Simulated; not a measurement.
# Ta3Ru: under pressure, part 3 of 4

The task, for Ta3Ru: put it under pressure.

DFT PBEsol, scalar-relativistic, plane waves, PAW.

## Step 5: Relaxing at 6 GPa

What is minimised here is the enthalpy; the energy can go up as the cell is squeezed.

input.yaml

```yaml
crystal:
  lattice:
    - [0.0, 3.1891679479, 3.1891679479]
    - [3.1891679479, 0.0, 3.1891679479]
    - [3.1891679479, 3.1891679479, 0.0]
  atoms:
    - { symbol: Ta, position: [0.25, 0.25, 0.25] }
    - { symbol: Ta, position: [0.75, 0.75, 0.75] }
    - { symbol: Ta, position: [0.5, 0.5, 0.5] }
    - { symbol: Ru, position: [0.0, 0.0, 0.0] }
basis:
  ecutwfc: 420
kpoints:
  mp_grid: { grid: [12, 12, 12] }
hamiltonian:
  xc: pbesol
scf:
  occupations: { method: fermi_dirac, width: 0.15 }
output:
  forces: true
  stress: true
  eigenvalues: true
relax:
  adjacent_minimum: "off"
  f_tol: 0.001
  max_steps: 60
  cell: { stress_tol: 0.02, p_target: 6.0 }
```

The run is started by

```bash
$ dft run input.yaml --threads 1 --pin off --max-ram 3072MiB --backend cpu --events-out ev --progress --plain --runs-dir out
```

The program printed:

```text
Warning: RAYON_NUM_THREADS=1 ignored (pool sized by the plan → 1); use --threads N
band count auto-derived: 34 (N_el = 55.0; filled up to band 28; 33 by the electrons, moments and atoms)
Engine: dft, aarch64-unknown-linux-gnu
Pseudopotentials: kind: paw
Pseudopotential: Ta, paw, valence charge 13, recommended cutoff 420 eV (normal), Ta.paw
Pseudopotential: Ru, paw, valence charge 16, recommended cutoff 420 eV (normal), Ru.paw
Functional definition: PBEsol
  exchange = pbesol_x
  correlation = pbesol_c
Crystal: 4 atoms, lattice volume = 64.873 Å³
Basis set: ecut = 420 eV, 1243 PW (Γ), exchange–correlation on 64×64×64 points (8 copies of the dense FFT grid, shifted against one another)
Bands: 34, of which v1, the nominal top of the filled ones, is band 28 counted from 1 (27 counted from 0)
Symmetry: 48 space group operations
Space group: Fm-3m (ITA 225), of the structure as read, at distance tolerance 4.0e-5 Å
k-points: 72 of 1728
Non-local potential: Ta, projectors of the file, l = 0: 3, l = 1: 2, l = 2: 2, l = 3: 1
Non-local potential: Ru, projectors of the file, l = 0: 3, l = 1: 2, l = 2: 2, l = 3: 1
PAW form: soft (Blöchl's): semilocal exchange-correlation on the pseudo side does not see the compensation charge
PAW frozen core: Ta, regenerated for the run's functional, and the local potential with it (the file was generated under x = pbe(κ = 0.804, μ = 0.2195149727645171), c = pbe(β = 0.06672455060314922))
PAW frozen core: Ru, regenerated for the run's functional, and the local potential with it (the file was generated under x = pbe(κ = 0.804, μ = 0.2195149727645171), c = pbe(β = 0.06672455060314922))
PAW one-centre angular grid: Ta, 590 points (default); XC on 64 Gauss nodes
PAW one-centre angular grid: Ru, 590 points (default); XC on 64 Gauss nodes
Initial density: superposition of atomic densities (neutral atoms: chi_scale 0, normalization atom), corrected by the library's trained network
Initial wavefunctions: pseudopotential atomic-orbital guess
Functional: x = pbesol(κ = 0.804, μ = 0.12345679012345678), c = pbesol(β = 0.046)
SCF iter   1: F=—  HF=-35236.962378 eV  |F-HF|=—  |Δ(HF+E_count)|=         —  Δρ=9.87e-3  dr2=1.02e-1  ethr=1.77e-3  ⟨swp⟩=4.9  Hψ=8710  notcnv=0
preconditioner: auto → Kerker (q_TF=auto, 2.654 Å⁻¹)  [metal: Δε(μ)=0.030 eV  Ē_g=4.921 eV  σ=0.150 eV  W_gap=0.05  n_scr=14 (ndim 8)  ℏωp=22.1 eV  f_vac=0.000  D(μ)=2.26/eV (n_scr^D=14)]
SCF iter   2: F=—  HF=-35236.953185 eV  |F-HF|=—  |Δ(HF+E_count)|=   9.19e-3  Δρ=4.45e-3  dr2=2.14e-2  ethr=1.85e-4  ⟨swp⟩=1.0  Hψ=3024  notcnv=0
SCF iter   3: F=—  HF=-35236.950564 eV  |F-HF|=—  |Δ(HF+E_count)|=   2.62e-3  Δρ=5.26e-4  dr2=1.69e-4  ethr=3.90e-5  ⟨swp⟩=2.0  Hψ=2954  notcnv=0
SCF iter   4: F=—  HF=-35236.950535 eV  |F-HF|=—  |Δ(HF+E_count)|=   2.98e-5  Δρ=7.30e-5  dr2=1.41e-6  ethr=3.07e-7  ⟨swp⟩=2.0  Hψ=3981  notcnv=0
SCF iter   5: F=—  HF=-35236.950533 eV  |F-HF|=—  |Δ(HF+E_count)|=   2.10e-6  Δρ=3.11e-5  dr2=8.86e-7  ethr=2.56e-9  ⟨swp⟩=2.0  Hψ=4578  notcnv=0
SCF iter   6: F=-35236.950532 eV  HF=-35236.950532 eV  |F-HF|=5.67e-9  |Δ(HF+E_count)|=   7.11e-8  Δρ=4.46e-6  dr2=1.04e-8  ethr=1.82e-10  ⟨swp⟩=3.9  Hψ=9995  notcnv=0
SCF 1 converged in 6 iterations: F = -35236.950532 eV  dr2 = 1.04e-8
relax step   1: F+E_penalty+E_count = -35236.95053244 eV  Δ(F+E_penalty+E_count) = +0.000e0 eV  max|allowed force component| = 1.156e-17 eV/Å  Δτ_max = 0.0000 Å  P = +1.999 GPa  Ω = 64.873 Å³  (6 SCF iters, dr2 threshold 1.00e-7 eV, accepted)
Crystal: 4 atoms, lattice volume = 61.192 Å³
Initial density: handed on by an earlier stage of this run
Initial wavefunctions: those handed on with the density
iter 1 solved again at ethr=8.20e-4 eV; its pass at ethr=3.10e-3 eV (dr2=4.51e-1 eV) is discarded
SCF iter   1: F=—  HF=-35236.774743 eV  |F-HF|=—  |Δ(HF+E_count)|=         —  Δρ=1.83e-2  dr2=4.48e-1  ethr=8.20e-4  ⟨swp⟩=1.0  Hψ=11697  notcnv=0
preconditioner: auto → Kerker (q_TF=auto, 2.680 Å⁻¹)  [metal: Δε(μ)=0.030 eV  Ē_g=5.209 eV  σ=0.150 eV  W_gap=0.05  n_scr=14 (ndim 8)  ℏωp=22.8 eV  f_vac=0.000  D(μ)=2.00/eV (n_scr^D=14)]
SCF iter   2: F=—  HF=-35236.739251 eV  |F-HF|=—  |Δ(HF+E_count)|=   3.55e-2  Δρ=8.64e-3  dr2=1.09e-1  ethr=8.15e-4  ⟨swp⟩=1.0  Hψ=2448  notcnv=0
SCF iter   3: F=—  HF=-35236.726854 eV  |F-HF|=—  |Δ(HF+E_count)|=   1.24e-2  Δρ=1.22e-3  dr2=1.40e-3  ethr=1.98e-4  ⟨swp⟩=1.2  Hψ=2465  notcnv=0
SCF iter   4: F=—  HF=-35236.726549 eV  |F-HF|=—  |Δ(HF+E_count)|=   3.05e-4  Δρ=1.79e-4  dr2=7.49e-6  ethr=2.55e-6  ⟨swp⟩=2.0  Hψ=4355  notcnv=0
SCF iter   5: F=—  HF=-35236.726556 eV  |F-HF|=—  |Δ(HF+E_count)|=   6.67e-6  Δρ=5.84e-5  dr2=3.78e-6  ethr=1.36e-8  ⟨swp⟩=2.0  Hψ=4552  notcnv=0
SCF iter   6: F=-35236.726555 eV  HF=-35236.726555 eV  |F-HF|=3.44e-7  |Δ(HF+E_count)|=   3.61e-7  Δρ=1.70e-5  dr2=3.99e-7  ethr=7.27e-10  ⟨swp⟩=4.2  Hψ=9887  notcnv=0
SCF 2 converged in 6 iterations: F = -35236.726555 eV  dr2 = 3.99e-7
relax step   2: F+E_penalty+E_count = -35236.72655480 eV  Δ(F+E_penalty+E_count) = +2.240e-1 eV  max|allowed force component| = 8.674e-17 eV/Å  Δτ_max = 0.0000 Å  P = +18.412 GPa  Ω = 61.192 Å³  energy of the carried Pulay correction = +1.350e-3 eV  (6 SCF iters, dr2 threshold 4.00e-7 eV, rejected (line search))
Crystal: 4 atoms, lattice volume = 63.935 Å³
iter 1 solved again at ethr=5.35e-4 eV; its pass at ethr=3.10e-3 eV (dr2=2.94e-1 eV) is discarded
SCF iter   1: F=—  HF=-35236.958881 eV  |F-HF|=—  |Δ(HF+E_count)|=         —  Δρ=1.44e-2  dr2=2.94e-1  ethr=5.35e-4  ⟨swp⟩=1.0  Hψ=13691  notcnv=0
preconditioner: auto → Kerker (q_TF=auto, 2.661 Å⁻¹)  [metal: Δε(μ)=0.025 eV  Ē_g=5.031 eV  σ=0.150 eV  W_gap=0.04  n_scr=14 (ndim 8)  ℏωp=22.3 eV  f_vac=0.000  D(μ)=2.36/eV (n_scr^D=14)]
SCF iter   2: F=—  HF=-35236.936201 eV  |F-HF|=—  |Δ(HF+E_count)|=   2.27e-2  Δρ=6.45e-3  dr2=6.56e-2  ethr=5.34e-4  ⟨swp⟩=1.0  Hψ=2448  notcnv=0
SCF iter   3: F=—  HF=-35236.928646 eV  |F-HF|=—  |Δ(HF+E_count)|=   7.55e-3  Δρ=1.02e-3  dr2=1.30e-3  ethr=1.19e-4  ⟨swp⟩=1.0  Hψ=2453  notcnv=0
SCF iter   4: F=—  HF=-35236.928363 eV  |F-HF|=—  |Δ(HF+E_count)|=   2.84e-4  Δρ=1.91e-4  dr2=1.49e-5  ethr=2.37e-6  ⟨swp⟩=2.1  Hψ=4028  notcnv=0
SCF iter   5: F=—  HF=-35236.928366 eV  |F-HF|=—  |Δ(HF+E_count)|=   3.55e-6  Δρ=4.89e-5  dr2=1.92e-6  ethr=2.71e-8  ⟨swp⟩=2.0  Hψ=4443  notcnv=0
SCF iter   6: F=—  HF=-35236.928367 eV  |F-HF|=—  |Δ(HF+E_count)|=   9.64e-7  Δρ=8.41e-6  dr2=5.74e-8  ethr=3.50e-9  ⟨swp⟩=1.0  Hψ=2449  notcnv=0
SCF iter   7: F=—  HF=-35236.928367 eV  |F-HF|=—  |Δ(HF+E_count)|=   3.55e-9  Δρ=1.75e-6  dr2=4.06e-10  ethr=1.04e-10  ⟨swp⟩=2.2  Hψ=3220  notcnv=0
SCF iter   8: F=—  HF=-35236.928367 eV  |F-HF|=—  |Δ(HF+E_count)|=  1.46e-10  Δρ=2.37e-7  dr2=9.56e-12  ethr=1.00e-12  ⟨swp⟩=2.2  Hψ=3747  notcnv=0
SCF iter   9: F=-35236.928367 eV  HF=-35236.928367 eV  |F-HF|=0.00e0  |Δ(HF+E_count)|=    0.00e0  Δρ=2.86e-8  dr2=3.96e-13  ethr=1.00e-12  ⟨swp⟩=5.3  Hψ=9741  notcnv=0
SCF 3 converged in 9 iterations: F = -35236.928367 eV  dr2 = 3.96e-13
relax step   3: F+E_penalty+E_count = -35236.92836726 eV  Δ(F+E_penalty+E_count) = +2.217e-2 eV  max|allowed force component| = 1.301e-16 eV/Å  Δτ_max = 0.0000 Å  P = +5.739 GPa  Ω = 63.935 Å³  energy of the carried Pulay correction = +3.364e-4 eV  (9 SCF iters, accepted)
Crystal: 4 atoms, lattice volume = 63.873 Å³
iter 1 solved again at ethr=2.64e-7 eV; its pass at ethr=3.10e-3 eV (dr2=1.45e-4 eV) is discarded
SCF iter   1: F=—  HF=-35236.926114 eV  |F-HF|=—  |Δ(HF+E_count)|=         —  Δρ=3.21e-4  dr2=1.46e-4  ethr=2.64e-7  ⟨swp⟩=2.0  Hψ=9255  notcnv=0
preconditioner: auto → Kerker (q_TF=auto, 2.661 Å⁻¹)  [metal: Δε(μ)=0.028 eV  Ē_g=5.008 eV  σ=0.150 eV  W_gap=0.05  n_scr=14 (ndim 8)  ℏωp=22.3 eV  f_vac=0.000  D(μ)=2.26/eV (n_scr^D=14)]
SCF iter   2: F=—  HF=-35236.926104 eV  |F-HF|=—  |Δ(HF+E_count)|=   9.47e-6  Δρ=1.47e-4  dr2=3.37e-5  ethr=2.64e-7  ⟨swp⟩=1.0  Hψ=2448  notcnv=0
SCF iter   3: F=—  HF=-35236.926101 eV  |F-HF|=—  |Δ(HF+E_count)|=   3.66e-6  Δρ=2.16e-5  dr2=4.97e-7  ethr=6.12e-8  ⟨swp⟩=1.1  Hψ=2457  notcnv=0
iter 4 did not close the SCF: its close was put off for the readings that it lacked (scf_convergence_deferred on its scf_iter line)
SCF iter   4: F=-35236.926101 eV  HF=-35236.926101 eV  |F-HF|=2.18e-10  |Δ(HF+E_count)|=   9.27e-8  Δρ=3.02e-6  dr2=2.15e-9  ethr=9.04e-10  ⟨swp⟩=2.0  Hψ=4110  notcnv=0
iter 5 did not close the SCF: its close was put off for the readings that it lacked (scf_convergence_deferred on its scf_iter line)
SCF iter   5: F=-35236.926101 eV  HF=-35236.926101 eV  |F-HF|=1.96e-10  |Δ(HF+E_count)|=  1.82e-10  Δρ=7.09e-7  dr2=3.26e-10  ethr=3.90e-12  ⟨swp⟩=2.0  Hψ=4570  notcnv=0
SCF iter   6: F=-35236.926101 eV  HF=-35236.926101 eV  |F-HF|=2.91e-11  |Δ(HF+E_count)|=  5.82e-11  Δρ=8.42e-8  dr2=2.47e-12  ethr=1.00e-12  ⟨swp⟩=1.0  Hψ=5184  notcnv=0
SCF 4 converged in 6 iterations: F = -35236.926101 eV  dr2 = 2.47e-12
relax step   4: F+E_penalty+E_count = -35236.92610074 eV  Δ(F+E_penalty+E_count) = +2.267e-3 eV  max|allowed force component| = 1.197e-16 eV/Å  Δτ_max = 0.0000 Å  P = +5.998 GPa  Ω = 63.873 Å³  energy of the carried Pulay correction = +3.590e-4 eV  (6 SCF iters, dr2 threshold 1.71e-7 eV, accepted)
Basis set: ecut = 420 eV, 1243 PW (Γ), exchange–correlation on 60×60×60 points (8 copies of the dense FFT grid, shifted against one another)
Initial wavefunctions: pseudopotential atomic-orbital guess (no wavefunctions were taken with the density)
iter 1 solved again at ethr=7.79e-8 eV; its pass at ethr=3.10e-3 eV (dr2=4.28e-5 eV) is discarded
SCF iter   1: F=—  HF=-35236.925742 eV  |F-HF|=—  |Δ(HF+E_count)|=         —  Δρ=2.85e-5  dr2=6.74e-8  ethr=7.79e-8  ⟨swp⟩=3.7  Hψ=15935  notcnv=0
SCF iter   2: F=—  HF=-35236.925744 eV  |F-HF|=—  |Δ(HF+E_count)|=   2.11e-6  Δρ=1.51e-5  dr2=1.76e-8  ethr=1.23e-10  ⟨swp⟩=2.6  Hψ=4163  notcnv=0
SCF iter   3: F=—  HF=-35236.925744 eV  |F-HF|=—  |Δ(HF+E_count)|=   7.84e-9  Δρ=9.55e-7  dr2=1.55e-10  ethr=3.20e-11  ⟨swp⟩=3.0  Hψ=4446  notcnv=0
SCF iter   4: F=—  HF=-35236.925744 eV  |F-HF|=—  |Δ(HF+E_count)|=  7.28e-11  Δρ=2.64e-7  dr2=2.22e-11  ethr=1.00e-12  ⟨swp⟩=1.0  Hψ=2448  notcnv=0
iter 5 did not close the SCF: its close was put off for the readings that it lacked (scf_convergence_deferred on its scf_iter line)
SCF iter   5: F=-35236.925744 eV  HF=-35236.925744 eV  |F-HF|=1.46e-11  |Δ(HF+E_count)|=  7.28e-12  Δρ=2.73e-8  dr2=3.63e-13  ethr=1.00e-12  ⟨swp⟩=1.0  Hψ=2448  notcnv=0
iter 6 did not close the SCF: its close was put off for the readings that it lacked (scf_convergence_deferred on its scf_iter line)
SCF iter   6: F=-35236.925744 eV  HF=-35236.925744 eV  |F-HF|=0.00e0  |Δ(HF+E_count)|=    0.00e0  Δρ=4.26e-9  dr2=7.93e-15  ethr=1.00e-12  ⟨swp⟩=1.0  Hψ=2448  notcnv=0
iter 7 did not close the SCF: its close was put off for the readings that it lacked (scf_convergence_deferred on its scf_iter line)
SCF iter   7: F=-35236.925744 eV  HF=-35236.925744 eV  |F-HF|=1.46e-11  |Δ(HF+E_count)|=    0.00e0  Δρ=1.05e-9  dr2=5.98e-16  ethr=1.00e-12  ⟨swp⟩=1.0  Hψ=2448  notcnv=0
iter 8 did not close the SCF: its close was put off for the readings that it lacked (scf_convergence_deferred on its scf_iter line)
SCF iter   8: F=-35236.925744 eV  HF=-35236.925744 eV  |F-HF|=0.00e0  |Δ(HF+E_count)|=    0.00e0  Δρ=2.55e-10  dr2=1.97e-17  ethr=1.00e-12  ⟨swp⟩=1.0  Hψ=2448  notcnv=0
SCF iter   9: F=-35236.925744 eV  HF=-35236.925744 eV  |F-HF|=7.28e-12  |Δ(HF+E_count)|=  7.28e-12  Δρ=1.80e-10  dr2=1.34e-17  ethr=1.00e-12  ⟨swp⟩=2.0  Hψ=6693  notcnv=0
SCF 5 converged in 9 iterations: F = -35236.925744 eV  dr2 = 1.34e-17
relax step   5: F+E_penalty+E_count = -35236.92574429 eV  Δ(F+E_penalty+E_count) = +3.565e-4 eV  max|allowed force component| = 1.076e-16 eV/Å  Δτ_max = 0.0000 Å  P = +5.994 GPa  Ω = 63.873 Å³  stress off target by 5.82e-3 GPa  SCF on the basis re-selected at this cell (its energy is not comparable with the rows above)  (9 SCF iters)
basis re-selected at this cell: Δ(F+E_penalty+E_count) = +3.565e-4 eV, ΔP = -0.004 GPa vs the last step (what re-selecting the basis moved, of the pressure what is left beyond the Pulay correction that the steps carried, after the strain that the cell walked since its last selection, with what the two solves' SCF thresholds leave and, on support functions, any second-order correction that the steps lacked; it is no measure of the basis error at this ecutwfc). The dense FFT grid was sized anew with the basis: this SCF ran on 30×30×30 points, the steps before it on 32×32×32, so part of this shift can come from that change (see relax.cell in the input reference). This SCF's stress stands 5.82e-3 GPa from its target on what of the cell is left free (relax.cell.stress_tol is 2.00e-2 GPa) and its largest allowed force component is 1.08e-16 eV/Å (relax.f_tol is 1.00e-3 eV/Å): within both
SCF converged after 9 iterations
Free energy (F): -35236.925744 eV
Harris-Foulkes:  -35236.925744 eV  (|F-HF|=7.28e-12)
Internal energy: -35236.751938 eV  (E = F + TS)
E sigma→0 (E₀):  -35236.838841 eV
Entropy (-TS):   -0.173806 eV (-43.452 meV/atom)
Fermi energy:    20.997711 eV
--- Per-component energies (eV) ---
  E_band       = -322.825524
  E_kinetic    = 1619.413876
  E_local      = -2923.482841  (includes V_loc(G=0)·N_el)
  E_nonlocal   = 399.024811
  E_hartree    = 1002.785637
  E_xc         = -843.368521
  E_vxc        = -853.953254  (∫ρ·V_xc dr)
  E_paw        = -28218.263083  (= ΣΔE_a)
  E_vpaw       = -569.399667  (= ΣTr[D̂ρ^β])
  E_aug_tail   = 0.000278  (compensation charges beyond the density's cutoff)
  E_ewald      = -6273.756331
  E_core_change = 0.894235  (= ΣΔE_core)
  E_smearing   = -0.173806  (= −TS)
  E_closure    = 0.000000  (closes the sum)
  Σ components = -35236.925744   (vs F -35236.925744, Δ=0.00e0)
--- Forces (eV/Å), atoms counted from 1 ---
  atom   1  Ta     0.00000000     0.00000000     0.00000000
  atom   2  Ta    -0.00000000    -0.00000000    -0.00000000
  atom   3  Ta     0.00000000    -0.00000000     0.00000000
  atom   4  Ru    -0.00000000     0.00000000     0.00000000
  max |Σ_I F_I| component: 1.39e-17 eV/Å
--- Stress (GPa, compression-positive) ---
        5.994177       0.000000       0.000000
        0.000000       5.994177       0.000000
        0.000000       0.000000       5.994177
  P = ⅓ Tr σ = 5.9942 GPa (59.942 kbar)
--- Band table (eV; the first three rows and the last of 72) ---
  k-point 0: bands = ["-51.7444", "-46.3949", "-46.3353", "-45.6859", "-21.7717", "-21.7717", "-21.7717", "-13.0865", "-13.0865", "-13.0865", "-13.0603", "-13.0603", "-13.0603", "-12.1264", "-12.1264", "-12.1264", "12.5973", "15.8731", "15.8731", "18.1639", "18.1639", "18.1639", "19.0617", "19.0617", "19.0617", "20.7836", "20.7836", "20.7836", "22.0099", "22.0099", "25.7209", "25.7209", "26.2478", "26.2478"]
  k-point 1: bands = ["-51.7443", "-46.3934", "-46.3360", "-45.6869", "-21.7719", "-21.7719", "-21.7716", "-13.1514", "-13.1175", "-13.1175", "-13.0319", "-13.0319", "-12.9843", "-12.1385", "-12.1232", "-12.1232", "12.7229", "15.9540", "15.9540", "17.9680", "18.1274", "18.1274", "19.0762", "19.0797", "19.0797", "20.7305", "20.7305", "20.8689", "22.0264", "22.0264", "25.6550", "25.6550", "25.9043", "26.0206"]
  k-point 2: bands = ["-51.7442", "-46.3890", "-46.3381", "-45.6898", "-21.7723", "-21.7723", "-21.7714", "-13.1997", "-13.1575", "-13.1575", "-12.9990", "-12.9990", "-12.9118", "-12.1651", "-12.1145", "-12.1145", "13.0870", "16.1900", "16.1900", "17.5993", "18.0511", "18.0511", "18.9608", "19.1036", "19.1036", "20.5457", "20.5457", "21.1003", "22.1075", "22.1075", "24.3818", "25.3658", "25.3658", "25.6618"]
  k-point 71: bands = ["-51.7434", "-46.3563", "-46.3563", "-45.7075", "-21.7771", "-21.7718", "-21.7718", "-13.4532", "-13.1682", "-13.1682", "-13.1052", "-12.7807", "-12.7778", "-12.1513", "-12.1513", "-12.0365", "16.1859", "16.1859", "16.2404", "16.6141", "18.1950", "18.6672", "18.9115", "18.9115", "19.8930", "19.9631", "20.1048", "20.1048", "21.4738", "22.5164", "22.5164", "23.2913", "25.1840", "25.2374"]
--- Relaxed structure (4 steps of the walk, 3 accepted, 1 SCFs on fresh bases) ---
  F+E_penalty+E_count = -35236.92574429 eV   max|allowed force component| = 1.076e-16 eV/Å   (the final SCF, on the basis selected at the relaxed cell)
  cell:  # Å, volume = 63.8728 Å³
    - [8.91690112604777e-35, 3.172697340310411, 3.172697340310411]
    - [3.172697340310411, 3.662298580163217e-35, 3.172697340310411]
    - [3.172697340310411, 3.172697340310411, 1.2897660458266963e-34]
  atoms:
    - { symbol: Ta, position: [0.25, 0.25, 0.25] }
    - { symbol: Ta, position: [0.75, 0.75, 0.75] }
    - { symbol: Ta, position: [0.5, 0.5, 0.5] }
    - { symbol: Ru, position: [-9.239314310810932e-37, 2.5358969065842773e-36, 1.788888515497436e-36] }
```

Run time: 54 s. Hardware: 1 thread of Arm Neoverse V1, shared host; peak memory 0.43 GiB.

Step by step:

```csv
step,E - E(step 1) (eV/cell),largest force component (eV/Å),pressure (GPa),volume (Å³)
1,0.0000,0.0000,2.00,64.87
2,0.2240,0.0000,18.41,61.19
3,0.0222,0.0000,5.74,63.94
4,0.0244,0.0000,6.00,63.87
5,0.0248,0.0000,5.99,63.87
```

Step 1 is the start. Step 5 repeats the geometry before it on a plane-wave basis chosen anew for that cell, so its energy need not be comparable with the rows above. Step 2 was tried and not accepted.

Lengths and angles in the start's conventional setting:

«Before» is this run's own start.

|  | before | after | change |
| --- | --- | --- | --- |
| a (Å) | 6.378 | 6.345 | -0.5 % |
| b (Å) | 6.378 | 6.345 | -0.5 % |
| c (Å) | 6.378 | 6.345 | -0.5 % |
| volume (Å³/atom) | 16.22 | 15.97 | -1.5 % |
| shortest distance (Å) | 2.762 | 2.748 | -0.5 % |
| space group (0.01 Å) | Fm-3m | Fm-3m | same |

The run keeps the 48 symmetry operations of the start, so it could not have lowered the symmetry.

## Step 6: Phonons at Γ at 6 GPa

input.yaml

```yaml
crystal:
  lattice:
    - [0.0, 3.1726973403, 3.1726973403]
    - [3.1726973403, 0.0, 3.1726973403]
    - [3.1726973403, 3.1726973403, 0.0]
  atoms:
    - { symbol: Ta, position: [0.25, 0.25, 0.25] }
    - { symbol: Ta, position: [0.75, 0.75, 0.75] }
    - { symbol: Ta, position: [0.5, 0.5, 0.5] }
    - { symbol: Ru, position: [0.0, 0.0, 0.0] }
basis:
  ecutwfc: 420
kpoints:
  mp_grid: { grid: [12, 12, 12] }
hamiltonian:
  xc: pbesol
scf:
  occupations: { method: fermi_dirac, width: 0.15 }
output:
  eigenvalues: true
phonons:
  method: dfpt
  eigenvectors: true
```

The run is started by

```bash
$ dft run input.yaml --threads 1 --pin off --max-ram 3072MiB --backend cpu --events-out ev --progress --plain --runs-dir out
```

The program printed (excerpt; [...] marks lines left out):

```text
Warning: RAYON_NUM_THREADS=1 ignored (pool sized by the plan → 1); use --threads N
band count auto-derived: 34 (N_el = 55.0; filled up to band 28; 33 by the electrons, moments and atoms)
zone centre: on kpoints.mp_grid the ground state, and the responses unless they are solved on pairs of k-points, stand on 163 of the mesh's 1728 k-points, reduced under 8 symmetry operations, with k and −k counted as one. Each operation leaves every solved displacement unchanged or reverses it
[...]
  k mesh reduced under 8 symmetry operations, with k and −k counted as one. Each operation leaves every solved displacement unchanged or reverses it
  ASR residual: 9.060e-4 → 0.000e0 eV/Å²; symmetrization residual: 1.642e-5 eV/Å²
  ASR residual per site (eV/Å²): 4.96e-4 4.96e-4 1.04e-4 9.06e-4
  Γ frequencies (cm⁻¹): 0.00 0.00 0.00 167.40 167.40 167.40 193.22 193.22 193.22 196.82 196.82 196.82
  non-analytic LO–TO correction: not included (Born effective charges unavailable; polar crystals: no LO–TO splitting at Γ)
```

Wall time 2.9 min (1 thread of Arm Neoverse V1, shared host); peak memory 1.2 GiB.

Optical levels at the zone centre, without the three acoustic modes (i: imaginary):

```csv
cm⁻¹,modes
167,3
193,3
197,3
```

(Continued in part 4 of 4.)
